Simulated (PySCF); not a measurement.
**4-amino-1-fluorobenzene: NMR shifts at several levels of theory**

Aim: compute the NMR shifts of 4-amino-1-fluorobenzene (`Nc1ccc(F)cc1`) at several levels, and see how far they spread and what each costs.

Programs: PySCF 2.14.0, with density-fitted response routines of our own. Each step states its level of theory. These are calculated values for one molecule in the gas phase, unless marked as measured. Atoms are numbered from 0 throughout.

**Experimental background.**

From Viesser, Ducati, Tormena, Autschbach, PCCP 2018 (ESI), for a solution: 13C shift of C4 in CDCl3 against TMS 156.69 ppm.

G. Saielli, R. Bini, A. Bagno, Computational 19F NMR. 2. Organic compounds, RSC Adv. 2014, ESI (exp. from Berger-Braun-Kalinowski 1994 and Everett 1995) reports: 19F shift of F5 against CFCl3 (phase not stated) -127.3 ppm.

The results are compared with them further down.

## (1) Starting geometry

14 atoms, charge 0, multiplicity 1; geometry from: GFN2-xTB.

Bonds of the start (Å): N0–C1 1.38, C1–C2 1.40, C2–C3 1.38, C3–C4 1.38, C4–F5 1.36, C4–C6 1.38, C6–C7 1.38, C7–C1 1.40, N0–H8 1.01, N0–H9 1.01, C2–H10 1.08, C3–H11 1.08, C6–H12 1.08, C7–H13 1.08.

## (2) Geometry optimisation at PBE0-D3(BJ)/def2-SVP

Job settings and geometry (Å):

```
{"job": {"xc": "PBE0", "basis": "def2-SVP", "d3": "d3bj", "grid": 1, "kind": "geom"}, "charge": 0, "multiplicity": 1}
N      2.296998    -0.232257     0.105963
C      0.927708    -0.091395     0.028037
C      0.331427     1.157672     0.213492
C     -1.042620     1.291416     0.207567
C     -1.824955     0.167949     0.014745
F     -3.174303     0.295303     0.006650
C     -1.264639    -1.081839    -0.173592
C      0.110201    -1.206564    -0.167191
H      2.844223     0.601229    -0.032301
H      2.687809    -1.065955    -0.300765
H      0.956565     2.025582     0.363735
H     -1.510878     2.252716     0.348486
H     -1.902207    -1.938541    -0.324451
H      0.563994    -2.175788    -0.312541
```

Launch:

```bash
$ OMP_NUM_THREADS=1 python probes_run.py task.json out
```

This one command runs all jobs of the session in turn.

The log of the run:

```text
step   0  E = -386.14085457  max force = 0.021015
step   1  E = -386.14220054  max force = 0.003626
step   2  E = -386.14222262  max force = 0.001059
step   3  E = -386.14222540  max force = 0.000779
step   4  E = -386.14223182  max force = 0.000257
optimisation converged
```

It took 38 s on 1 thread, shared host.

The steps of the relaxation:

```tsv
step	energy from step 0 (eV)	largest force component (eV/Å)
0	0.0000	1.0806
1	-0.0366	0.1865
2	-0.0372	0.0545
3	-0.0373	0.0401
4	-0.0375	0.0132
```

Close pairs (by a distance rule), those that changed most:

```tsv
bond	before (Å)	after (Å)	change (Å)
C4–F5	1.355	1.338	-0.018
C7–H13	1.080	1.093	+0.013
C6–H12	1.079	1.092	+0.013
C3–H11	1.079	1.092	+0.013
C2–H10	1.080	1.093	+0.013
C6–C7	1.381	1.391	+0.011
C2–C3	1.381	1.391	+0.011
C1–C2	1.396	1.405	+0.009
```

The end geometry stands in the next job.

```tsv
at the end point	value
point group (found at 0.08 Å tolerance)	Cs
rotational constants (GHz, main isotopes)	5.617, 1.450, 1.153
dipole moment (D)	3.12
```

## (3) Nuclear shieldings: BLYP/pcSseg-1

Job settings and geometry (Å):

```
{"job": {"kind": "nmr", "xc": "BLYP", "basis": "pcSseg-1", "pop": false}, "charge": 0, "multiplicity": 1}
N      2.429902    -0.053280     0.109461
C      1.055074     0.087422     0.037914
C      0.445271     1.340603     0.217409
C     -0.939275     1.476452     0.195043
C     -1.734390     0.356328    -0.007534
F     -3.065565     0.484831    -0.033442
C     -1.161430    -0.895745    -0.186530
C      0.223508    -1.027183    -0.163476
H      2.971390     0.781334    -0.072566
H      2.815510    -0.873946    -0.338527
H      1.068874     2.223522     0.380825
H     -1.412050     2.450722     0.332877
H     -1.806869    -1.761810    -0.344746
H      0.671617    -2.014785    -0.301024
```

Level: GIAO BLYP/pcSseg-1 NMR shielding, non-relativistic, gas phase.

The log of the run:

```text
coarse grid: 12384 points
cycle   1  E = -386.5030021736  dE =  1.130e+00  |g| = 6.939e-01  |ddm| = 3.768e+00
cycle   2  E = -386.3817113838  dE =  1.213e-01  |g| = 1.040e+00  |ddm| = 1.558e+00
cycle   3  E = -386.6000028869  dE = -2.183e-01  |g| = 1.681e-01  |ddm| = 9.523e-01
cycle   4  E = -386.6068592954  dE = -6.856e-03  |g| = 6.793e-02  |ddm| = 2.453e-01
cycle   5  E = -386.6080671314  dE = -1.208e-03  |g| = 2.192e-02  |ddm| = 7.990e-02
cycle   6  E = -386.6081779347  dE = -1.108e-04  |g| = 4.636e-03  |ddm| = 2.589e-02
cycle   7  E = -386.6081823184  dE = -4.384e-06  |g| = 1.838e-03  |ddm| = 6.424e-03
final grid: 122080 points
cycle   8  E = -386.6864182273  dE = -3.442e-05  |g| = 1.236e-02  |ddm| = 5.014e-02
cycle   9  E = -386.6863436712  dE =  7.456e-05  |g| = 2.306e-02  |ddm| = 3.233e-02
cycle  10  E = -386.6864491347  dE = -1.055e-04  |g| = 2.981e-03  |ddm| = 2.379e-02
cycle  11  E = -386.6864510342  dE = -1.900e-06  |g| = 6.768e-04  |ddm| = 3.691e-03
cycle  12  E = -386.6864511251  dE = -9.098e-08  |g| = 3.233e-04  |ddm| = 9.144e-04
cycle  13  E = -386.6864511541  dE = -2.891e-08  |g| = 4.223e-05  |ddm| = 3.583e-04
cycle  14  E = -386.6864511544  dE = -3.541e-10  |g| = 1.963e-05  |ddm| = 5.091e-05
converged SCF energy = -386.6864511544

GIAO shielding tensors (ppm)
atom      isotropic    diamagn.    paramagn.     s11        s22        s33       span
  0 N      180.988     313.634    -132.646    145.497    148.772    248.697    103.200
  1 C       29.060     255.105    -226.045    -56.251      1.813    141.618    197.869
  2 C       60.234     253.721    -193.487    -21.397     54.212    147.886    169.283
  3 C       56.397     255.250    -198.854    -28.552     44.914    152.828    181.381
  4 C       12.008     253.039    -241.032    -60.893     23.139     73.777    134.671
  5 F      286.032     477.183    -191.150    216.886    289.150    352.061    135.174
  6 C       56.372     255.204    -198.833    -28.594     44.904    152.806    181.400
  7 C       60.206     254.062    -193.856    -21.464     54.238    147.843    169.307
  8 H       28.533      30.946      -2.413     22.091     27.734     35.774     13.683
  9 H       28.533      31.309      -2.775     22.090     27.738     35.771     13.680
 10 H       25.160      31.690      -6.531     21.738     25.120     28.621      6.883
 11 H       24.767      29.574      -4.807     21.927     25.007     27.366      5.439
 12 H       24.768      30.144      -5.376     21.927     25.006     27.370      5.444
 13 H       25.159      32.339      -7.180     21.740     25.114     28.621      6.882
```

It took 29 s on 1 thread, shared host.

Shifts follow as δ = σ(reference) − σ, with reference shieldings (ppm) from runs at the same level and on the same kind of geometry: 1H TMS 31.36, 13C TMS 175.3, 19F CFCl3 145.5, 15N NH3 262.6. The references are single molecules in the gas phase, so shifts against H2O, NH3, PH3, H3PO4 or CFCl3 are not on the usual liquid scales and can be off by tens of ppm. Atoms listed in one row are averaged.

```tsv
atoms	environment	σ (ppm)	δ (ppm)	measured
C4	aromatic carbon bearing fluorine	12.0	163.3	156.7 [a]
C1	aromatic carbon bearing nitrogen	29.1	146.3	–
C3, C6	aromatic CH	56.4	118.9	–
C2, C7	aromatic CH	60.2	115.1	–
H11, H12	hydrogen on an aromatic CH	24.77	6.59	–
H10, H13	hydrogen on an aromatic CH	25.16	6.20	–
H8, H9	hydrogen on an aniline-type nitrogen	28.53	2.83	–
N0	aniline-type nitrogen	181.0	81.6	–
F5	aryl fluorine	286.0	-140.6	-127.3 [b]
```

Measured values: [a] solution, CDCl3; Viesser, Ducati, Tormena, Autschbach, PCCP 2018 (ESI), against TMS; [b] G. Saielli, R. Bini, A. Bagno, Computational 19F NMR. 2. Organic compounds, RSC Adv. 2014, ESI (exp. from Berger-Braun-Kalinowski 1994 and Everett 1995), against CFCl3.

Ring of atoms C1, C2, C3, C4, C6, C7: NICS(0) -9.4, NICS(1) -9.7, NICS(1)zz -22.8 ppm (means of both faces).

## (4) Nuclear shieldings: PBE/pcSseg-1

Settings changed since step 3:

```diff
@@ -1,2 +1,2 @@
-{"job": {"kind": "nmr", "xc": "BLYP", "basis": "pcSseg-1", "pop": false}, "charge": 0, "multiplicity": 1}
+{"job": {"kind": "nmr", "xc": "PBE", "basis": "pcSseg-1", "pop": false}, "charge": 0, "multiplicity": 1}
 N      2.429902    -0.053280     0.109461
```

Method: GIAO PBE/pcSseg-1 NMR shielding, non-relativistic, gas phase.

The log of the run:

```text
coarse grid: 12384 points
cycle   1  E = -386.1910625287  dE =  1.135e+00  |g| = 6.433e-01  |ddm| = 3.746e+00
cycle   2  E = -386.0941602676  dE =  9.690e-02  |g| = 9.432e-01  |ddm| = 1.418e+00
cycle   3  E = -386.2769025859  dE = -1.827e-01  |g| = 1.554e-01  |ddm| = 8.522e-01
cycle   4  E = -386.2829654079  dE = -6.063e-03  |g| = 6.163e-02  |ddm| = 2.303e-01
cycle   5  E = -386.2839588893  dE = -9.935e-04  |g| = 1.977e-02  |ddm| = 7.254e-02
cycle   6  E = -386.2840497653  dE = -9.088e-05  |g| = 3.832e-03  |ddm| = 2.242e-02
cycle   7  E = -386.2840530019  dE = -3.237e-06  |g| = 1.185e-03  |ddm| = 4.946e-03
final grid: 122080 points
cycle   8  E = -386.3526121580  dE = -3.310e-05  |g| = 1.462e-02  |ddm| = 5.820e-02
cycle   9  E = -386.3525253821  dE =  8.678e-05  |g| = 2.541e-02  |ddm| = 3.738e-02
cycle  10  E = -386.3526591301  dE = -1.337e-04  |g| = 3.981e-03  |ddm| = 2.639e-02
cycle  11  E = -386.3526622091  dE = -3.079e-06  |g| = 7.780e-04  |ddm| = 4.880e-03
cycle  12  E = -386.3526623323  dE = -1.232e-07  |g| = 4.015e-04  |ddm| = 1.112e-03
cycle  13  E = -386.3526623760  dE = -4.370e-08  |g| = 4.399e-05  |ddm| = 4.282e-04
cycle  14  E = -386.3526623763  dE = -3.628e-10  |g| = 2.301e-05  |ddm| = 5.676e-05
converged SCF energy = -386.3526623763

GIAO shielding tensors (ppm)
atom      isotropic    diamagn.    paramagn.     s11        s22        s33       span
  0 N      184.462     314.766    -130.303    151.651    152.559    249.177     97.526
  1 C       36.038     254.663    -218.625    -47.457      9.007    146.564    194.022
  2 C       65.410     253.477    -188.067    -14.463     57.543    153.150    167.613
  3 C       61.799     255.210    -193.412    -21.561     48.631    158.326    179.887
  4 C       18.528     252.994    -234.466    -52.783     29.913     78.454    131.237
  5 F      284.606     476.459    -191.853    213.219    284.706    355.892    142.673
  6 C       61.775     255.122    -193.347    -21.601     48.622    158.305    179.906
  7 C       65.382     253.774    -188.392    -14.528     57.567    153.108    167.636
  8 H       28.323      30.972      -2.650     21.820     27.329     35.818     13.998
  9 H       28.323      31.305      -2.983     21.819     27.334     35.815     13.995
 10 H       24.896      31.395      -6.499     21.380     25.045     28.264      6.884
 11 H       24.507      29.362      -4.855     21.584     24.923     27.013      5.430
 12 H       24.508      29.884      -5.377     21.583     24.922     27.017      5.434
 13 H       24.895      31.989      -7.094     21.382     25.039     28.264      6.882
```

Run time: 29 s. Hardware: 1 thread, shared host.

In short: δ C4 161.5, C1 144.0, C3 118.2, C2 114.6, H11 6.69, H10 6.30 ppm (means over like atoms).

## (5) Shielding tensors: BP86/pcSseg-1

Settings changed since step 4:

```diff
@@ -1,2 +1,2 @@
-{"job": {"kind": "nmr", "xc": "PBE", "basis": "pcSseg-1", "pop": false}, "charge": 0, "multiplicity": 1}
+{"job": {"kind": "nmr", "xc": "BP86", "basis": "pcSseg-1", "pop": false}, "charge": 0, "multiplicity": 1}
 N      2.429902    -0.053280     0.109461
```

With the program's defaults for keys left out, this is: GIAO BP86/pcSseg-1 NMR shielding, non-relativistic, gas phase.

The log of the run:

```text
coarse grid: 12384 points
cycle   1  E = -386.6476281024  dE =  1.136e+00  |g| = 6.415e-01  |ddm| = 3.751e+00
cycle   2  E = -386.5530961927  dE =  9.453e-02  |g| = 9.432e-01  |ddm| = 1.391e+00
cycle   3  E = -386.7318292286  dE = -1.787e-01  |g| = 1.542e-01  |ddm| = 8.321e-01
cycle   4  E = -386.7377167553  dE = -5.888e-03  |g| = 6.106e-02  |ddm| = 2.254e-01
cycle   5  E = -386.7386929196  dE = -9.762e-04  |g| = 2.010e-02  |ddm| = 7.295e-02
cycle   6  E = -386.7387863905  dE = -9.347e-05  |g| = 3.814e-03  |ddm| = 2.342e-02
cycle   7  E = -386.7387894283  dE = -3.038e-06  |g| = 1.456e-03  |ddm| = 5.176e-03
final grid: 122080 points
cycle   8  E = -386.8067093690  dE = -4.825e-05  |g| = 6.218e-03  |ddm| = 5.456e-02
cycle   9  E = -386.8066944420  dE =  1.493e-05  |g| = 1.014e-02  |ddm| = 1.518e-02
cycle  10  E = -386.8067181855  dE = -2.374e-05  |g| = 1.839e-03  |ddm| = 1.040e-02
cycle  11  E = -386.8067188833  dE = -6.978e-07  |g| = 3.866e-04  |ddm| = 2.331e-03
cycle  12  E = -386.8067189126  dE = -2.927e-08  |g| = 2.254e-04  |ddm| = 5.633e-04
cycle  13  E = -386.8067189250  dE = -1.240e-08  |g| = 3.182e-05  |ddm| = 2.388e-04
cycle  14  E = -386.8067189252  dE = -1.903e-10  |g| = 1.646e-05  |ddm| = 4.021e-05
converged SCF energy = -386.8067189252

GIAO shielding tensors (ppm)
atom      isotropic    diamagn.    paramagn.     s11        s22        s33       span
  0 N      184.401     315.407    -131.006    152.433    153.405    247.365     94.932
  1 C       35.403     254.748    -219.344    -48.273      8.789    145.695    193.968
  2 C       65.120     254.157    -189.036    -14.783     57.208    152.936    167.719
  3 C       61.391     255.831    -194.439    -21.866     48.075    157.964    179.830
  4 C       17.986     253.220    -235.233    -53.473     29.747     77.686    131.159
  5 F      287.421     476.680    -189.259    217.087    286.404    358.771    141.684
  6 C       61.367     255.706    -194.339    -21.907     48.067    157.942    179.849
  7 C       65.092     254.418    -189.326    -14.849     57.231    152.894    167.743
  8 H       28.389      30.960      -2.571     21.876     27.410     35.880     14.003
  9 H       28.389      31.311      -2.922     21.876     27.414     35.876     14.000
 10 H       24.969      31.373      -6.404     21.459     25.140     28.308      6.849
 11 H       24.577      29.322      -4.745     21.660     25.013     27.059      5.399
 12 H       24.578      29.851      -5.273     21.659     25.013     27.063      5.404
 13 H       24.968      31.975      -7.008     21.461     25.135     28.308      6.848
```

Wall time 28 s (1 thread, shared host).

Key values: δ C4 161.8, C1 144.3, C3 118.4, C2 114.6, H11 6.69, H10 6.30 ppm (means over like atoms).

(Part 1 of 2 ends here.)
